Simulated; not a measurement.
# SrIn2: an axial (c/a) deformation path, part 2 of 2

Aim: for SrIn2, follow an axial (c/a) deformation at fixed volume.

DFT PBEsol, scalar-relativistic, plane waves, PAW. The steps go on from the part before.

### 9 Point ρ = 0.920

input.yaml

```yaml
crystal:
  lattice:
    - [5.1377955182, 0.0, 0.0]
    - [-2.5688977591, 4.4494614382, 0.0]
    - [0.0, 0.0, 7.5207358829]
  atoms:
    - { symbol: Sr, position: [0.0, 0.0, 0.75] }
    - { symbol: Sr, position: [0.0, 0.0, 0.25] }
    - { symbol: In, position: [0.3333333333, 0.6666666667, 0.9541848931] }
    - { symbol: In, position: [0.6666666667, 0.3333333333, 0.4541848931] }
    - { symbol: In, position: [0.3333333333, 0.6666666667, 0.5458151069] }
    - { symbol: In, position: [0.6666666667, 0.3333333333, 0.0458151069] }
basis:
  ecutwfc: 420
kpoints:
  mp_grid: { grid: [12, 12, 8] }
hamiltonian:
  xc: pbesol
scf:
  occupations: { method: gaussian, width: 0.15 }
output:
  forces: true
  stress: true
  eigenvalues: true
```

Started as:

```console
> dft run input.yaml --threads 1 --pin off --max-ram 2560MiB --backend cpu --events-out ev --progress --plain --runs-dir out
```

Standard output, cut to the lines that bear on the results:

```text
[...]
SCF converged after 7 iterations
Free energy (F): -29088.998968 eV
[...]
E sigma→0 (E₀):  -29088.991411 eV
Entropy (-TS):   -0.015115 eV (-2.519 meV/atom)
Fermi energy:    9.513767 eV
[...]
--- Forces (eV/Å), atoms counted from 1 ---
  atom   1  Sr    -0.00000000     0.00000000     0.00000000
  atom   2  Sr     0.00000000    -0.00000000    -0.00000000
  atom   3  In    -0.00000000     0.00000000     0.09116901
  atom   4  In     0.00000000    -0.00000000     0.09116901
  atom   5  In    -0.00000000     0.00000000    -0.09116901
  atom   6  In     0.00000000    -0.00000000    -0.09116901
[...]
--- Stress (GPa, compression-positive) ---
       -2.023062      -0.000000      -0.000000
       -0.000000      -2.023062       0.000000
       -0.000000       0.000000       2.878898
  P = ⅓ Tr σ = -0.3891 GPa (-3.891 kbar)
--- Band table (eV; the first three rows and the last of 95) ---
[...]
```

It took 31 s on 1 thread of Arm Neoverse V2, shared host; peak memory 0.71 GiB.

### 10 ρ = 1.100

input.yaml, as its differences from that of step 9:

```diff
@@ -2,5 +2,5 @@
   lattice:
-    - [5.1377955182, 0.0, 0.0]
-    - [-2.5688977591, 4.4494614382, 0.0]
-    - [0.0, 0.0, 7.5207358829]
+    - [4.8407040275, 0.0, 0.0]
+    - [-2.4203520138, 4.19217266, 0.0]
+    - [0.0, 0.0, 8.4722138428]
   atoms:
```

Started as:

```console
> dft run input.yaml --threads 1 --pin off --max-ram 2560MiB --backend cpu --events-out ev --progress --plain --runs-dir out
```

Standard output, cut to the lines that bear on the results:

```text
Warning: RAYON_NUM_THREADS=1 ignored (pool sized by the plan → 1); use --threads N
[...]
[... 4 set-up lines as earlier in the session ...]
[...]
Crystal: 6 atoms, lattice volume = 171.927 Å³
Basis set: ecut = 420 eV, 3359 PW (Γ), exchange–correlation on 72×72×120 points (8 copies of the dense FFT grid, shifted against one another)
Bands: 44, of which v1, the nominal top of the filled ones, is band 36 counted from 1 (35 counted from 0)
[... 2 set-up lines as earlier in the session ...]
k-points: 95 of 1152
[...]
SCF iter   1: F=—  HF=-29088.984328 eV  |F-HF|=—  |Δ(HF+E_count)|=         —  Δρ=3.74e-3  dr2=1.98e-2  ethr=1.77e-3  ⟨swp⟩=9.7  Hψ=22082  notcnv=0
[...]
SCF iter   7: F=-29088.978638 eV  HF=-29088.978638 eV  |F-HF|=1.21e-8  |Δ(HF+E_count)|=   3.57e-8  Δρ=2.52e-6  dr2=2.09e-8  ethr=1.39e-10  ⟨swp⟩=11.0  Hψ=20126  notcnv=0
[...]
SCF converged after 7 iterations
Free energy (F): -29088.978638 eV
[...]
E sigma→0 (E₀):  -29088.973067 eV
Entropy (-TS):   -0.011140 eV (-1.857 meV/atom)
Fermi energy:    9.668098 eV
[...]
--- Forces (eV/Å), atoms counted from 1 ---
  atom   1  Sr    -0.00000000     0.00000000     0.00000000
  atom   2  Sr     0.00000000     0.00000000    -0.00000000
  atom   3  In     0.00000000     0.00000000     0.07536686
  atom   4  In    -0.00000000    -0.00000000     0.07536686
  atom   5  In     0.00000000     0.00000000    -0.07536686
  atom   6  In    -0.00000000    -0.00000000    -0.07536686
[...]
--- Stress (GPa, compression-positive) ---
        2.684793      -0.000000       0.000000
       -0.000000       2.684793       0.000000
        0.000000       0.000000      -1.902262
  P = ⅓ Tr σ = 1.1558 GPa (11.558 kbar)
--- Band table (eV; the first three rows and the last of 95) ---
[...]
```

Run time: 36 s. Hardware: 1 thread of Arm Neoverse V2, shared host; peak memory 0.72 GiB.

### 11 Changed: occupations.method cold, occupations.width 0.005

input.yaml, as its differences from that of step 10:

```diff
@@ -19,6 +19,6 @@
 scf:
-  occupations: { method: gaussian, width: 0.15 }
+  occupations: { method: cold, width: 0.005 }
 output:
   forces: true
+  eigenvalues: true
   stress: true
-  eigenvalues: true
```

Started as:

```console
> dft run input.yaml --threads 1 --pin off --max-ram 2560MiB --backend cpu --events-out ev --progress --plain --runs-dir out
```

Standard output, cut to the lines that bear on the results:

```text
Warning: RAYON_NUM_THREADS=1 ignored (pool sized by the plan → 1); use --threads N
[...]
[... 4 set-up lines as earlier in the session ...]
[...]
Crystal: 6 atoms, lattice volume = 171.927 Å³
Basis set: ecut = 420 eV, 3359 PW (Γ), exchange–correlation on 72×72×120 points (8 copies of the dense FFT grid, shifted against one another)
Bands: 44, of which v1, the nominal top of the filled ones, is band 36 counted from 1 (35 counted from 0)
[... 2 set-up lines as earlier in the session ...]
k-points: 95 of 1152
[...]
SCF converged after 6 iterations
Stability not checked: this state was not tested for a lower state beside it, because cold or Methfessel-Paxton smearing, or corrected tetrahedra, fill the levels in a way that the test cannot read (fill_not_monotonic; see scf.lower_state_search)
Free energy (F): -29088.972599 eV
[...]
E sigma→0 (E₀):  -29088.972597 eV
Entropy (-TS):   -0.000006 eV (-0.001 meV/atom)
Fermi energy:    9.664904 eV
[...]
--- Forces (eV/Å), atoms counted from 1 ---
  atom   1  Sr    -0.00000000     0.00000000     0.00000000
  atom   2  Sr     0.00000000     0.00000000    -0.00000000
  atom   3  In     0.00000000    -0.00000000     0.07257744
  atom   4  In     0.00000000    -0.00000000     0.07257744
  atom   5  In     0.00000000     0.00000000    -0.07257744
  atom   6  In     0.00000000     0.00000000    -0.07257744
[...]
--- Stress (GPa, compression-positive) ---
        2.675077      -0.000000       0.000000
       -0.000000       2.675077       0.000000
        0.000000       0.000000      -1.890046
  P = ⅓ Tr σ = 1.1534 GPa (11.534 kbar)
--- Band table (eV; the first three rows and the last of 95) ---
[...]
```

Run time: 32 s. Hardware: 1 thread of Arm Neoverse V2, shared host; peak memory 0.72 GiB.

```tsv
run	ending	energy change	pressure (GPa)	gap (eV)	force (eV/Å)	cycles	time
step 10	converged	0	1.2	0.00	0.08	7	36 s
variant	converged	+0.1 meV/atom (σ→0)	1.2	0.00	0.07	6	32 s
```

Changing the smearing leaves the energy as it was (+0.1 meV/atom). Cost: 6 SCF cycles against 7.

### 12 ρ = 0.960

input.yaml, as its differences from that of step 10:

```diff
@@ -2,5 +2,5 @@
   lattice:
-    - [4.8407040275, 0.0, 0.0]
-    - [-2.4203520138, 4.19217266, 0.0]
-    - [0.0, 0.0, 8.4722138428]
+    - [5.0654225608, 0.0, 0.0]
+    - [-2.5327112804, 4.3867846185, 0.0]
+    - [0.0, 0.0, 7.7371783449]
   atoms:
```

Started as:

```console
> dft run input.yaml --threads 1 --pin off --max-ram 2560MiB --backend cpu --events-out ev --progress --plain --runs-dir out
```

Standard output, cut to the lines that bear on the results:

```text
Warning: RAYON_NUM_THREADS=1 ignored (pool sized by the plan → 1); use --threads N
[...]
[... 4 set-up lines as earlier in the session ...]
[...]
Crystal: 6 atoms, lattice volume = 171.927 Å³
Basis set: ecut = 420 eV, 3391 PW (Γ), exchange–correlation on 72×72×108 points (8 copies of the dense FFT grid, shifted against one another)
Bands: 44, of which v1, the nominal top of the filled ones, is band 36 counted from 1 (35 counted from 0)
[... 2 set-up lines as earlier in the session ...]
k-points: 95 of 1152
[...]
SCF iter   1: F=—  HF=-29089.114291 eV  |F-HF|=—  |Δ(HF+E_count)|=         —  Δρ=3.43e-3  dr2=1.74e-2  ethr=1.77e-3  ⟨swp⟩=9.4  Hψ=21822  notcnv=0
[...]
SCF iter   7: F=-29089.109529 eV  HF=-29089.109529 eV  |F-HF|=3.70e-9  |Δ(HF+E_count)|=   1.87e-8  Δρ=1.99e-6  dr2=9.38e-9  ethr=1.39e-10  ⟨swp⟩=10.7  Hψ=19932  notcnv=0
[...]
SCF converged after 7 iterations
Free energy (F): -29089.109529 eV
[...]
E sigma→0 (E₀):  -29089.103520 eV
Entropy (-TS):   -0.012017 eV (-2.003 meV/atom)
Fermi energy:    9.570131 eV
[...]
--- Forces (eV/Å), atoms counted from 1 ---
  atom   1  Sr    -0.00000000     0.00000000     0.00000000
  atom   2  Sr    -0.00000000    -0.00000000     0.00000000
  atom   3  In     0.00000000     0.00000000     0.01744987
  atom   4  In     0.00000000    -0.00000000     0.01744987
  atom   5  In    -0.00000000     0.00000000    -0.01744987
  atom   6  In     0.00000000    -0.00000000    -0.01744987
[...]
--- Stress (GPa, compression-positive) ---
       -1.070077      -0.000000       0.000000
        0.000000      -1.070077      -0.000000
        0.000000      -0.000000       1.318181
  P = ⅓ Tr σ = -0.2740 GPa (-2.740 kbar)
--- Band table (eV; the first three rows and the last of 95) ---
[...]
```

Wall time 34 s (1 thread of Arm Neoverse V2, shared host); peak memory 0.71 GiB.

### 13 Changing settings: xc lda, dr2_threshold 1.0e-08

input.yaml, as its differences from that of step 12:

```diff
@@ -17,8 +17,9 @@
 hamiltonian:
-  xc: pbesol
+  xc: lda
 scf:
   occupations: { method: gaussian, width: 0.15 }
+  convergence: { dr2_threshold: 1.0e-08 }
 output:
   forces: true
+  eigenvalues: true
   stress: true
-  eigenvalues: true
```

Started as:

```console
> dft run input.yaml --threads 1 --pin off --max-ram 2560MiB --backend cpu --events-out ev --progress --plain --runs-dir out
```

Standard output, cut to the lines that bear on the results:

```text
Warning: output.stress: scf.convergence.dr2_threshold = 1e-8 eV is looser than the 6e-10 eV advised for a printed stress (1e-10 eV for each atom of the cell: 6). What an SCF threshold leaves in a stress goes as its square root, and in the free energy as the threshold itself, and one [...]
Warning: RAYON_NUM_THREADS=1 ignored (pool sized by the plan → 1); use --threads N
[...]
[... 3 set-up lines as earlier in the session ...]
Functional definition: SPW92
[...]
Crystal: 6 atoms, lattice volume = 171.927 Å³
Basis set: ecut = 420 eV, 3391 PW (Γ)
Bands: 44, of which v1, the nominal top of the filled ones, is band 36 counted from 1 (35 counted from 0)
[... 2 set-up lines as earlier in the session ...]
k-points: 95 of 1152
[...]
SCF iter   1: F=—  HF=-28720.628425 eV  |F-HF|=—  |Δ(HF+E_count)|=         —  Δρ=7.01e-3  dr2=4.15e-2  ethr=1.77e-3  ⟨swp⟩=9.3  Hψ=21791  notcnv=0
[...]
SCF iter   8: F=-28720.616476 eV  HF=-28720.616476 eV  |F-HF|=9.09e-10  |Δ(HF+E_count)|=   9.82e-9  Δρ=1.08e-6  dr2=3.22e-9  ethr=1.39e-11  ⟨swp⟩=10.8  Hψ=19493  notcnv=0
[...]
SCF converged after 8 iterations
Free energy (F): -28720.616476 eV
[...]
E sigma→0 (E₀):  -28720.610269 eV
Entropy (-TS):   -0.012415 eV (-2.069 meV/atom)
Fermi energy:    9.394496 eV
[...]
--- Forces (eV/Å), atoms counted from 1 ---
  atom   1  Sr     0.00000000     0.00000000     0.00000000
  atom   2  Sr     0.00000000    -0.00000000     0.00000000
  atom   3  In     0.00000000     0.00000000    -0.03322618
  atom   4  In     0.00000000    -0.00000000    -0.03322618
  atom   5  In     0.00000000     0.00000000     0.03322618
  atom   6  In     0.00000000    -0.00000000     0.03322618
[...]
--- Stress (GPa, compression-positive) ---
       -3.024785      -0.000000       0.000000
        0.000000      -3.024785      -0.000000
        0.000000      -0.000000      -0.229253
  P = ⅓ Tr σ = -2.0929 GPa (-20.929 kbar)
--- Band table (eV; the first three rows and the last of 95) ---
[...]
```

Run time: 36 s. Hardware: 1 thread of Arm Neoverse V2, shared host; peak memory 0.69 GiB.

```tsv
run	ending	energy change	pressure (GPa)	gap (eV)	force (eV/Å)	cycles	time
step 12	converged	-	-0.3	0.00	0.02	7	34 s
variant	converged	not comparable	-2.1	0.00	0.03	8	36 s
```

Total energies don't compare across a change of functional; the pressure goes from -0.3 to -2.1 GPa. At this fixed cell a lower pressure means that this functional prefers a smaller volume than the reference.

### 14 The scan collected

All points in order; energies are free energies above the reference cell:

```tsv
ρ	ΔE (meV/atom)	pressure (GPa)	space group
0.850	94.0	-0.2	P6_3/mmc
0.920	24.3	-0.4	P6_3/mmc
0.960	5.9	-0.3	P6_3/mmc
1.000	0.0	0.0	P6_3/mmc
1.100	27.7	1.2	P6_3/mmc
1.200	89.5	2.7	P6_3/mmc
```

### 15 Summary of results

The summary covers parts 1 to 2.

```
                                                                                                                         quantity                                                                                            value
                                                                                                                    highest point                                                                       94.0 meV/atom at ρ = 0.850
step 3, run with pseudopotentials.kind paw, pseudopotentials.source jth, preconditioner kerker, ecutwfc left out (against step 2)                                                                                          refused
                                                     step 8, run with xc revpbe, accuracy high, ecutwfc left out (against step 7)  converged; the pressure goes from 2.7 to 6.6 GPa; the largest force goes from 0.22 to 0.18 eV/Å
                                             step 11, run with occupations.method cold, occupations.width 0.005 (against step 10)                                                                                    +0.1 meV/atom
                                                                step 13, run with xc lda, dr2_threshold 1.0e-08 (against step 12)                                               converged; the pressure goes from -0.3 to -2.1 GPa
```

What this shows: The undisturbed cell stays the lowest of the sampled points. No further minimum shows among the sampled points.
